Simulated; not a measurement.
# Na2H6PtO6: relaxation, part 3 of 3

Aim: for Na2H6PtO6, relax the crystal.

DFT PBE+D3(BJ), scalar-relativistic, plane waves, PAW.

## (4) The relaxation

Contents of input.yaml:

```yaml
crystal:
  lattice:
    - [5.8492617617, 0.0, 0.0]
    - [-2.9246308809, 5.065609279, 0.0]
    - [0.0, 0.0, 4.5184650211]
  atoms:
    - { symbol: Na, position: [0.3333333333, 0.6666666667, 0.0531825782] }
    - { symbol: Na, position: [0.6666666667, 0.3333333333, -0.0531825782] }
    - { symbol: H, position: [0.3275585607, 0.1434812302, 0.4129402246] }
    - { symbol: H, position: [0.8565187698, 0.1840773305, 0.4129402246] }
    - { symbol: H, position: [0.8159226695, 0.6724414393, 0.4129402246] }
    - { symbol: H, position: [0.6724414393, 0.8565187698, 0.5870597754] }
    - { symbol: H, position: [0.1434812302, 0.8159226695, 0.5870597754] }
    - { symbol: H, position: [0.1840773305, 0.3275585607, 0.5870597754] }
    - { symbol: Pt, position: [0.0, 0.0, 0.0] }
    - { symbol: O, position: [0.2991730663, 0.0187925955, 0.2507060339] }
    - { symbol: O, position: [0.9812074045, 0.2803804708, 0.2507060339] }
    - { symbol: O, position: [0.7196195292, 0.7008269337, 0.2507060339] }
    - { symbol: O, position: [0.7008269337, 0.9812074045, 0.7492939661] }
    - { symbol: O, position: [0.0187925955, 0.7196195292, 0.7492939661] }
    - { symbol: O, position: [0.2803804708, 0.2991730663, 0.7492939661] }
basis:
  ecutwfc: 420
kpoints:
  mp_grid: { grid: [6, 6, 4] }
hamiltonian:
  xc: pbe
  dispersion: d3bj
scf:
  occupations: { method: gaussian, width: 0.02 }
output:
  forces: true
  stress: true
  eigenvalues: true
relax:
  adjacent_minimum: "off"
  f_tol: 0.02
  max_steps: 70
  cell: { stress_tol: 0.1 }
```

Launch:

```sh
$ dft run input.yaml --threads 4 --pin off --max-ram 9216MiB --backend cpu --events-out ev --progress --plain --runs-dir out
```

Standard output:

```text
Warning: RAYON_NUM_THREADS=4 ignored (pool sized by the plan → 4); use --threads N
Engine: dft, aarch64-unknown-linux-gnu
Pseudopotentials: kind: paw
Pseudopotential: Na, paw, valence charge 9, recommended cutoff 420 eV (normal), Na.paw
Pseudopotential: H, paw, valence charge 1, recommended cutoff 420 eV (normal), H.paw
Pseudopotential: Pt, paw, valence charge 18, recommended cutoff 420 eV (normal), Pt.paw
Pseudopotential: O, paw, valence charge 6, recommended cutoff 420 eV (normal), O.paw
Functional definition: PBE
  parameter kappa = 0.804
  parameter beta = 0.06672455060314922
  exchange = pbe_x(kappa = kappa, mu = beta*pi^2/3)
  correlation = pbe_c(beta = beta)
Crystal: 15 atoms, lattice volume = 133.882 Å³
Basis set: ecut = 420 eV, 2595 PW (Γ), exchange–correlation on 80×80×64 points (8 copies of the dense FFT grid, shifted against one another)
Bands: 54, of which v1, the nominal top of the filled ones, is band 39 counted from 1 (38 counted from 0)
Symmetry: 6 space group operations
Space group: P-3 (ITA 147), of the structure as read, at distance tolerance 5.1e-5 Å
k-points: 30 of 144
Non-local potential: Na, projectors of the file, l = 0: 3, l = 1: 2, l = 2: 1
Non-local potential: H, projectors of the file, l = 0: 2, l = 1: 1
Non-local potential: Pt, projectors of the file, l = 0: 3, l = 1: 2, l = 2: 2, l = 3: 1
Non-local potential: O, projectors of the file, l = 0: 2, l = 1: 2, l = 2: 1
PAW form: soft (Blöchl's): semilocal exchange-correlation on the pseudo side does not see the compensation charge
PAW one-centre angular grid: Na, 110 points (default); XC on 64 Gauss nodes
PAW one-centre angular grid: H, 110 points (default); XC on 64 Gauss nodes
PAW one-centre angular grid: Pt, 590 points (default); XC on 64 Gauss nodes
PAW one-centre angular grid: O, 110 points (default); XC on 64 Gauss nodes
Initial density: superposition of atomic densities (neutral atoms: chi_scale 0, normalization atom), corrected by the library's trained network
Initial wavefunctions: pseudopotential atomic-orbital guess
Functional: x = pbe(κ = 0.804, μ = 0.2195149727645171), c = pbe(β = 0.06672455060314922)
SCF iter   1: F=—  HF=-18999.273361 eV  |F-HF|=—  |Δ(HF+E_count)|=         —  Δρ=3.01e-3  dr2=8.44e-3  ethr=1.77e-3  ⟨swp⟩=6.0  Hψ=6450  notcnv=0  defer=20
preconditioner: auto → Resta (q_TF=auto, 2.493 Å⁻¹)  ε∞=3.0  [insulator: Δε(μ)=2.555 eV  Ē_g=18.492 eV  σ=0.020 eV  W_gap=1.00  n_scr=32 (ndim 8)  ℏωp=26.1 eV  f_vac=0.120  D(μ)=0.00/eV (n_scr^D=0)  ε∞_Penn≈3.0]
SCF iter   2: F=—  HF=-18999.270755 eV  |F-HF|=—  |Δ(HF+E_count)|=   2.61e-3  Δρ=1.54e-3  dr2=1.19e-3  ethr=1.08e-5  ⟨swp⟩=2.0  Hψ=2879  notcnv=0  defer=271
SCF iter   3: F=—  HF=-18999.269300 eV  |F-HF|=—  |Δ(HF+E_count)|=   1.45e-3  Δρ=6.70e-4  dr2=2.78e-4  ethr=1.53e-6  ⟨swp⟩=2.1  Hψ=2030  notcnv=0  defer=271
SCF iter   4: F=—  HF=-18999.269248 eV  |F-HF|=—  |Δ(HF+E_count)|=   5.21e-5  Δρ=1.30e-4  dr2=1.60e-5  ethr=3.57e-7  ⟨swp⟩=2.0  Hψ=2117  notcnv=0  defer=271
SCF iter   5: F=—  HF=-18999.269192 eV  |F-HF|=—  |Δ(HF+E_count)|=   5.68e-5  Δρ=3.99e-5  dr2=1.47e-6  ethr=2.06e-8  ⟨swp⟩=2.6  Hψ=2718  notcnv=0  defer=271
SCF iter   6: F=-18999.269192 eV  HF=-18999.269192 eV  |F-HF|=7.68e-8  |Δ(HF+E_count)|=   5.53e-7  Δρ=9.89e-6  dr2=9.28e-8  ethr=1.28e-10  ⟨swp⟩=8.8  Hψ=8495  notcnv=0
SCF 1 converged in 6 iterations: F = -18999.269192 eV  dr2 = 9.28e-8
relax step   1: F+E_penalty+E_count = -18999.26919216 eV  Δ(F+E_penalty+E_count) = +0.000e0 eV  max|allowed force component| = 1.638e-2 eV/Å  Δτ_max = 0.0000 Å  P = -0.238 GPa  Ω = 133.882 Å³  (6 SCF iters, dr2 threshold 1.00e-7 eV, accepted)
Crystal: 15 atoms, lattice volume = 133.491 Å³
Initial density: handed on by an earlier stage of this run
Initial wavefunctions: those handed on with the density
iter 1 solved again at ethr=3.62e-7 eV; its pass at ethr=3.10e-3 eV (dr2=2.82e-4 eV) is discarded
SCF iter   1: F=—  HF=-18999.271681 eV  |F-HF|=—  |Δ(HF+E_count)|=         —  Δρ=7.32e-4  dr2=3.14e-4  ethr=3.62e-7  ⟨swp⟩=3.1  Hψ=7480  notcnv=0  defer=1
preconditioner: auto → Resta (q_TF=auto, 2.495 Å⁻¹)  ε∞=3.0  [insulator: Δε(μ)=2.565 eV  Ē_g=18.517 eV  σ=0.020 eV  W_gap=1.00  n_scr=32 (ndim 8)  ℏωp=26.1 eV  f_vac=0.118  D(μ)=0.00/eV (n_scr^D=0)  ε∞_Penn≈3.0]
SCF iter   2: F=—  HF=-18999.271602 eV  |F-HF|=—  |Δ(HF+E_count)|=   7.92e-5  Δρ=3.85e-4  dr2=7.84e-5  ethr=3.62e-7  ⟨swp⟩=2.1  Hψ=2612  notcnv=0
SCF iter   3: F=—  HF=-18999.271613 eV  |F-HF|=—  |Δ(HF+E_count)|=   1.05e-5  Δρ=1.66e-4  dr2=3.68e-5  ethr=1.01e-7  ⟨swp⟩=3.0  Hψ=2737  notcnv=0
SCF iter   4: F=—  HF=-18999.271608 eV  |F-HF|=—  |Δ(HF+E_count)|=   4.49e-6  Δρ=2.94e-5  dr2=1.42e-6  ethr=4.72e-8  ⟨swp⟩=2.1  Hψ=2119  notcnv=0
SCF iter   5: F=-18999.271609 eV  HF=-18999.271609 eV  |F-HF|=5.49e-8  |Δ(HF+E_count)|=   6.69e-7  Δρ=1.20e-5  dr2=2.07e-7  ethr=5.56e-10  ⟨swp⟩=5.7  Hψ=6345  notcnv=0
SCF 2 converged in 5 iterations: F = -18999.271609 eV  dr2 = 2.07e-7
relax step   2: F+E_penalty+E_count = -18999.27160893 eV  Δ(F+E_penalty+E_count) = -2.417e-3 eV  max|allowed force component| = 1.334e-2 eV/Å  Δτ_max = 0.0040 Å  P = -0.047 GPa  Ω = 133.491 Å³  energy of the carried Pulay correction = +1.609e-3 eV  (5 SCF iters, dr2 threshold 4.34e-7 eV, accepted)
Initial wavefunctions: pseudopotential atomic-orbital guess (no wavefunctions were taken with the density)
iter 1 solved again at ethr=1.01e-7 eV; its pass at ethr=3.10e-3 eV (dr2=7.86e-5 eV) is discarded
SCF iter   1: F=—  HF=-18999.270072 eV  |F-HF|=—  |Δ(HF+E_count)|=         —  Δρ=3.44e-5  dr2=3.38e-7  ethr=1.01e-7  ⟨swp⟩=3.8  Hψ=11175  notcnv=0
preconditioner: auto → Resta (q_TF=auto, 2.495 Å⁻¹)  ε∞=3.0  [insulator: Δε(μ)=2.564 eV  Ē_g=18.516 eV  σ=0.020 eV  W_gap=1.00  n_scr=32 (ndim 8)  ℏωp=26.1 eV  f_vac=0.119  D(μ)=0.00/eV (n_scr^D=0)  ε∞_Penn≈3.0]
SCF iter   2: F=—  HF=-18999.270012 eV  |F-HF|=—  |Δ(HF+E_count)|=   5.92e-5  Δρ=1.78e-5  dr2=1.15e-7  ethr=4.34e-10  ⟨swp⟩=2.0  Hψ=2605  notcnv=0
SCF iter   3: F=—  HF=-18999.270013 eV  |F-HF|=—  |Δ(HF+E_count)|=   2.30e-7  Δρ=3.79e-6  dr2=2.52e-8  ethr=1.48e-10  ⟨swp⟩=2.0  Hψ=2430  notcnv=0
SCF iter   4: F=—  HF=-18999.270013 eV  |F-HF|=—  |Δ(HF+E_count)|=  7.09e-10  Δρ=1.48e-6  dr2=3.03e-9  ethr=3.23e-11  ⟨swp⟩=2.1  Hψ=2023  notcnv=0
SCF iter   5: F=-18999.270013 eV  HF=-18999.270013 eV  |F-HF|=5.09e-11  |Δ(HF+E_count)|=   3.01e-9  Δρ=6.74e-7  dr2=4.12e-10  ethr=1.00e-12  ⟨swp⟩=3.1  Hψ=5744  notcnv=0
SCF 3 converged in 5 iterations: F = -18999.270013 eV  dr2 = 4.12e-10
relax step   3: F+E_penalty+E_count = -18999.27001256 eV  Δ(F+E_penalty+E_count) = +1.596e-3 eV  max|allowed force component| = 1.357e-2 eV/Å  Δτ_max = 0.0000 Å  P = -0.065 GPa  Ω = 133.491 Å³  stress off target by 1.12e-1 GPa  SCF on the basis re-selected at this cell (its energy is not comparable with the rows above)  (5 SCF iters)
basis re-selected at this cell: Δ(F+E_penalty+E_count) = +1.596e-3 eV, ΔP = -0.018 GPa vs the last step (what re-selecting the basis moved, of the pressure what is left beyond the Pulay correction that the steps carried, after the strain that the cell walked since its last selection, with what the two solves' SCF thresholds leave and, on support functions, any second-order correction that the steps lacked; it is no measure of the basis error at this ecutwfc). This SCF's stress stands 1.12e-1 GPa from its target on what of the cell is left free (relax.cell.stress_tol is 1.00e-1 GPa) and its largest allowed force component is 1.36e-2 eV/Å (relax.f_tol is 2.00e-2 eV/Å): not within both, so this SCF does not close the relaxation
Crystal: 15 atoms, lattice volume = 133.100 Å³
iter 1 solved again at ethr=4.54e-7 eV; its pass at ethr=3.10e-3 eV (dr2=3.54e-4 eV) is discarded
SCF iter   1: F=—  HF=-18999.271935 eV  |F-HF|=—  |Δ(HF+E_count)|=         —  Δρ=8.53e-4  dr2=3.07e-4  ethr=4.54e-7  ⟨swp⟩=3.0  Hψ=7688  notcnv=0
preconditioner: auto → Resta (q_TF=auto, 2.496 Å⁻¹)  ε∞=3.0  [insulator: Δε(μ)=2.569 eV  Ē_g=18.531 eV  σ=0.020 eV  W_gap=1.00  n_scr=32 (ndim 8)  ℏωp=26.1 eV  f_vac=0.118  D(μ)=0.00/eV (n_scr^D=0)  ε∞_Penn≈3.0]
SCF iter   2: F=—  HF=-18999.271967 eV  |F-HF|=—  |Δ(HF+E_count)|=   3.20e-5  Δρ=4.34e-4  dr2=7.16e-5  ethr=3.94e-7  ⟨swp⟩=1.2  Hψ=1779  notcnv=0
SCF iter   3: F=—  HF=-18999.271933 eV  |F-HF|=—  |Δ(HF+E_count)|=   3.34e-5  Δρ=8.05e-5  dr2=6.33e-6  ethr=9.18e-8  ⟨swp⟩=2.6  Hψ=2723  notcnv=0
SCF iter   4: F=—  HF=-18999.271932 eV  |F-HF|=—  |Δ(HF+E_count)|=   1.69e-6  Δρ=2.46e-5  dr2=8.98e-7  ethr=8.12e-9  ⟨swp⟩=2.7  Hψ=2683  notcnv=0
SCF iter   5: F=—  HF=-18999.271932 eV  |F-HF|=—  |Δ(HF+E_count)|=   1.98e-7  Δρ=1.50e-5  dr2=2.92e-7  ethr=1.15e-9  ⟨swp⟩=2.0  Hψ=2163  notcnv=0
SCF iter   6: F=-18999.271932 eV  HF=-18999.271932 eV  |F-HF|=1.34e-8  |Δ(HF+E_count)|=   2.14e-8  Δρ=3.55e-6  dr2=1.53e-8  ethr=4.04e-11  ⟨swp⟩=3.1  Hψ=5813  notcnv=0
SCF 4 converged in 6 iterations: F = -18999.271932 eV  dr2 = 1.53e-8
relax step   4: F+E_penalty+E_count = -18999.27193189 eV  Δ(F+E_penalty+E_count) = -1.919e-3 eV  max|allowed force component| = 5.691e-3 eV/Å  Δτ_max = 0.0065 Å  P = +0.043 GPa  Ω = 133.100 Å³  energy of the carried Pulay correction = +1.630e-3 eV  (6 SCF iters, dr2 threshold 3.15e-8 eV, accepted)
iter 1 solved again at ethr=1.15e-7 eV; its pass at ethr=3.10e-3 eV (dr2=8.96e-5 eV) is discarded
SCF iter   1: F=—  HF=-18999.270232 eV  |F-HF|=—  |Δ(HF+E_count)|=         —  Δρ=3.26e-5  dr2=1.87e-7  ethr=1.15e-7  ⟨swp⟩=3.8  Hψ=11159  notcnv=0
preconditioner: auto → Resta (q_TF=auto, 2.496 Å⁻¹)  ε∞=3.0  [insulator: Δε(μ)=2.569 eV  Ē_g=18.532 eV  σ=0.020 eV  W_gap=1.00  n_scr=32 (ndim 8)  ℏωp=26.1 eV  f_vac=0.119  D(μ)=0.00/eV (n_scr^D=0)  ε∞_Penn≈3.0]
SCF iter   2: F=—  HF=-18999.270173 eV  |F-HF|=—  |Δ(HF+E_count)|=   5.91e-5  Δρ=1.61e-5  dr2=5.50e-8  ethr=2.40e-10  ⟨swp⟩=2.0  Hψ=2611  notcnv=0
SCF iter   3: F=—  HF=-18999.270173 eV  |F-HF|=—  |Δ(HF+E_count)|=   1.32e-7  Δρ=4.94e-6  dr2=1.96e-8  ethr=7.06e-11  ⟨swp⟩=2.0  Hψ=2250  notcnv=0
SCF iter   4: F=—  HF=-18999.270173 eV  |F-HF|=—  |Δ(HF+E_count)|=   2.33e-9  Δρ=7.78e-7  dr2=6.39e-10  ethr=2.52e-11  ⟨swp⟩=2.1  Hψ=2167  notcnv=0
SCF iter   5: F=-18999.270173 eV  HF=-18999.270173 eV  |F-HF|=1.71e-10  |Δ(HF+E_count)|=  5.24e-10  Δρ=2.68e-7  dr2=1.09e-10  ethr=1.00e-12  ⟨swp⟩=4.3  Hψ=4759  notcnv=0
SCF 5 converged in 5 iterations: F = -18999.270173 eV  dr2 = 1.09e-10
relax step   5: F+E_penalty+E_count = -18999.27017286 eV  Δ(F+E_penalty+E_count) = +1.759e-3 eV  max|allowed force component| = 5.745e-3 eV/Å  Δτ_max = 0.0000 Å  P = +0.033 GPa  Ω = 133.100 Å³  stress off target by 5.16e-2 GPa  SCF on the basis re-selected at this cell (its energy is not comparable with the rows above)  (5 SCF iters)
basis re-selected at this cell: Δ(F+E_penalty+E_count) = +1.759e-3 eV, ΔP = -0.010 GPa vs the last step (what re-selecting the basis moved, of the pressure what is left beyond the Pulay correction that the steps carried, after the strain that the cell walked since its last selection, with what the two solves' SCF thresholds leave and, on support functions, any second-order correction that the steps lacked; it is no measure of the basis error at this ecutwfc). This SCF's stress stands 5.16e-2 GPa from its target on what of the cell is left free (relax.cell.stress_tol is 1.00e-1 GPa) and its largest allowed force component is 5.75e-3 eV/Å (relax.f_tol is 2.00e-2 eV/Å): within both
SCF converged after 5 iterations
Free energy (F): -18999.270173 eV
Harris-Foulkes:  -18999.270173 eV  (|F-HF|=1.71e-10)
Internal energy: -18999.270173 eV  (E = F + TS)
E sigma→0 (E₀):  -18999.270173 eV
Fermi energy:    5.927809 eV
--- Per-component energies (eV) ---
  E_band       = -978.700260
  E_kinetic    = 2013.252111
  E_local      = -7980.051280  (includes V_loc(G=0)·N_el)
  E_nonlocal   = 728.303085
  E_hartree    = 2940.749157
  E_xc         = -835.800275
  E_vxc        = -1036.709307  (∫ρ·V_xc dr)
  E_paw        = -10931.627310  (= ΣΔE_a)
  E_vpaw       = -585.000625  (= ΣTr[D̂ρ^β])
  E_aug_tail   = 0.007802  (compensation charges beyond the density's cutoff)
  E_ewald      = -4932.266689
  E_disp       = -1.836774  (pairwise vdW)
  E_smearing   = -0.000000  (= −TS)
  E_closure    = -0.000000  (closes the sum)
  Σ components = -18999.270173   (vs F -18999.270173, Δ=0.00e0)
--- Forces (eV/Å), atoms counted from 1 ---
  atom   1  Na     0.00000000    -0.00000000    -0.00415741
  atom   2  Na    -0.00000000     0.00000000     0.00415741
  atom   3  H      0.00366577     0.00451737    -0.00006661
  atom   4  H     -0.00574504     0.00091596    -0.00006661
  atom   5  H      0.00207928    -0.00543333    -0.00006661
  atom   6  H     -0.00366577    -0.00451737     0.00006661
  atom   7  H      0.00574504    -0.00091596     0.00006661
  atom   8  H     -0.00207928     0.00543333     0.00006661
  atom   9  Pt     0.00000000     0.00000000     0.00000000
  atom  10  O      0.00186885    -0.00334802     0.00512686
  atom  11  O      0.00196504     0.00329248     0.00512686
  atom  12  O     -0.00383389     0.00005554     0.00512686
  atom  13  O     -0.00186885     0.00334802    -0.00512686
  atom  14  O     -0.00196504    -0.00329248    -0.00512686
  atom  15  O      0.00383389    -0.00005554    -0.00512686
  max |Σ_I F_I| component: 8.67e-19 eV/Å
--- Stress (GPa, compression-positive) ---
        0.051599       0.000000       0.000000
       -0.000000       0.051599       0.000000
        0.000000       0.000000      -0.002838
  P = ⅓ Tr σ = 0.0335 GPa (0.335 kbar)
--- Band table (eV; the first three rows and the last of 30) ---
  k-point 0: bands = ["-94.0475", "-48.2283", "-48.2283", "-48.2072", "-44.7103", "-44.7065", "-16.6849", "-16.6803", "-16.6803", "-16.6559", "-16.6342", "-16.6342", "-14.9175", "-13.9476", "-13.9476", "-13.6340", "-13.6340", "-13.2921", "-2.8159", "-2.0287", "-2.0287", "-1.3177", "-1.3177", "-0.6739", "-0.4511", "-0.2684", "-0.2684", "1.6841", "1.6841", "1.9128", "1.9128", "2.0869", "2.4408", "3.0537", "3.0537", "3.0637", "3.8271", "4.4665", "4.4665", "7.5305", "7.5305", "8.4842", "13.1733", "13.5372", "13.7032", "13.7032", "14.5651", "14.5651", "14.6972", "15.8063", "16.1339", "17.0274", "17.0274", "17.1699"]
  k-point 1: bands = ["-94.0475", "-48.2283", "-48.2283", "-48.2074", "-44.7103", "-44.7065", "-16.6947", "-16.6800", "-16.6800", "-16.6576", "-16.6322", "-16.6322", "-14.7211", "-14.0125", "-14.0125", "-13.5602", "-13.5602", "-13.5394", "-2.4356", "-2.2221", "-2.2221", "-1.4475", "-1.4475", "-0.7517", "-0.1322", "-0.1284", "-0.1284", "1.5757", "1.5757", "1.7270", "2.0008", "2.3219", "2.3219", "2.5887", "3.1189", "3.1189", "4.0950", "4.3470", "4.3470", "7.7013", "7.7013", "9.3555", "12.9279", "13.3415", "13.8917", "13.8917", "14.6365", "14.6365", "14.6584", "15.5941", "16.3455", "16.5040", "16.5040", "17.3053"]
  k-point 2: bands = ["-94.0475", "-48.2283", "-48.2283", "-48.2075", "-44.7102", "-44.7065", "-16.7040", "-16.6796", "-16.6796", "-16.6594", "-16.6302", "-16.6302", "-14.3708", "-14.0609", "-14.0609", "-13.9398", "-13.5026", "-13.5026", "-2.4375", "-2.4375", "-1.8730", "-1.4018", "-1.4018", "-0.9610", "-0.2671", "-0.2671", "0.3052", "1.2066", "1.5153", "2.1091", "2.1091", "2.1526", "2.1526", "2.3534", "3.2885", "3.2885", "4.1854", "4.1854", "4.2086", "7.8777", "7.8777", "10.6671", "11.8908", "13.5372", "14.4382", "14.4519", "14.4519", "14.5236", "14.5236", "15.4330", "16.0635", "16.0635", "16.1689", "16.1689"]
  k-point 29: bands = ["-94.0475", "-48.2283", "-48.2283", "-48.2074", "-44.7084", "-44.7084", "-16.7101", "-16.6812", "-16.6812", "-16.6507", "-16.6507", "-16.6105", "-14.5848", "-14.1268", "-14.1268", "-13.5342", "-13.5342", "-13.4887", "-2.3162", "-2.3162", "-2.2862", "-1.6304", "-1.6304", "-0.6724", "-0.0378", "-0.0378", "0.0628", "1.6540", "1.6540", "1.7623", "2.0158", "2.4283", "2.4283", "2.6621", "2.6621", "2.9536", "4.3588", "4.3588", "4.3789", "7.3486", "7.3486", "11.6058", "11.9046", "11.9046", "13.8078", "13.8078", "14.6265", "14.7836", "15.2573", "15.2573", "15.5222", "16.7099", "16.7722", "16.7722"]
--- Relaxed structure (3 steps of the walk, 3 accepted, 2 SCFs on fresh bases) ---
  F+E_penalty+E_count = -18999.27017286 eV   max|allowed force component| = 5.745e-3 eV/Å   (the final SCF, on the basis selected at the relaxed cell)
  cell:  # Å, volume = 133.0997 Å³
    - [5.850006322797748, 2.8871173806446527e-11, -4.478672303955668e-18]
    - [-2.925003161423877, 5.066254087828004, 2.239336151996976e-18]
    - [-3.4597056809688287e-18, 3.4021504556120985e-34, 4.490902551620346]
  atoms:
    - { symbol: Na, position: [0.33333333333333326, 0.6666666666666666, 0.053779045932585715] }
    - { symbol: Na, position: [0.6666666666666666, 0.33333333333333326, -0.053779045932585715] }
    - { symbol: H, position: [0.32793909415376665, 0.1431664904392524, 0.414836370500132] }
    - { symbol: H, position: [0.8568335095607476, 0.18477260371451423, 0.414836370500132] }
    - { symbol: H, position: [0.8152273962854857, 0.6720609058462332, 0.414836370500132] }
    - { symbol: H, position: [0.6720609058462332, 0.8568335095607476, 0.585163629499868] }
    - { symbol: H, position: [0.14316649043925223, 0.8152273962854857, 0.585163629499868] }
    - { symbol: H, position: [0.1847726037145142, 0.3279390941537666, 0.585163629499868] }
    - { symbol: Pt, position: [8.127723624596127e-21, 1.4268795883991588e-21, -1.8396107122455112e-20] }
    - { symbol: O, position: [0.29961213868431386, 0.018908601033248377, 0.2509728372209364] }
    - { symbol: O, position: [0.9810913989667516, 0.28070353765106537, 0.2509728372209364] }
    - { symbol: O, position: [0.7192964623489346, 0.7003878613156861, 0.2509728372209364] }
    - { symbol: O, position: [0.7003878613156862, 0.9810913989667516, 0.7490271627790636] }
    - { symbol: O, position: [0.018908601033248262, 0.7192964623489345, 0.7490271627790636] }
    - { symbol: O, position: [0.28070353765106537, 0.2996121386843138, 0.7490271627790636] }
```

Wall time 14 s (4 threads of Arm Neoverse V2, shared host); peak memory 0.57 GiB.

Relaxation path:

```csv
step,energy from step 1 (eV/cell),largest force component (eV/Å),pressure (GPa),volume (Å³)
1,0.0000,0.0164,-0.24,133.88
2,-0.0024,0.0133,-0.05,133.49
3,-0.0008,0.0136,-0.07,133.49
4,-0.0027,0.0057,0.04,133.10
5,-0.0010,0.0057,0.03,133.10
```

Step 1 is the start. Steps 3, 5 each repeat the geometry before them on a plane-wave basis chosen anew, so the energy can jump there without any move.

|  | before | after | change |
| --- | --- | --- | --- |
| a (Å) | 5.849 | 5.850 | 0.0 % |
| b (Å) | 5.849 | 5.850 | 0.0 % |
| c (Å) | 4.518 | 4.491 | -0.6 % |
| volume (Å³/atom) | 8.93 | 8.87 | -0.6 % |
| shortest distance (Å) | 0.988 | 0.988 | +0.1 % |
| space group (0.01 Å) | P-3 | P-3 | same |

Forces and stress were held to the start's 6 operations: a distortion of lower symmetry was not tested.

## (5) Summary of results

This closing draws on all 3 parts. Changes of volume or cell count from the first structure of part 1.

```
            quantity                                                                       value
        relaxed cell  a = 5.850 Å, b = 5.850 Å, c = 4.491 Å, α = 90.00°, β = 90.00°, γ = 120.00°
space group (0.01 Å)                                                               P-3 (No. 147)
              volume                                                                8.87 Å³/atom
```

**Reading.** The relaxed volume is 4.9 % smaller than at the start. The shape changed too: the edges of the input's cell moved by +0.3, +0.3, -5.6 %. These runs have no spin-orbit coupling; with Pt it would split and shift bands.
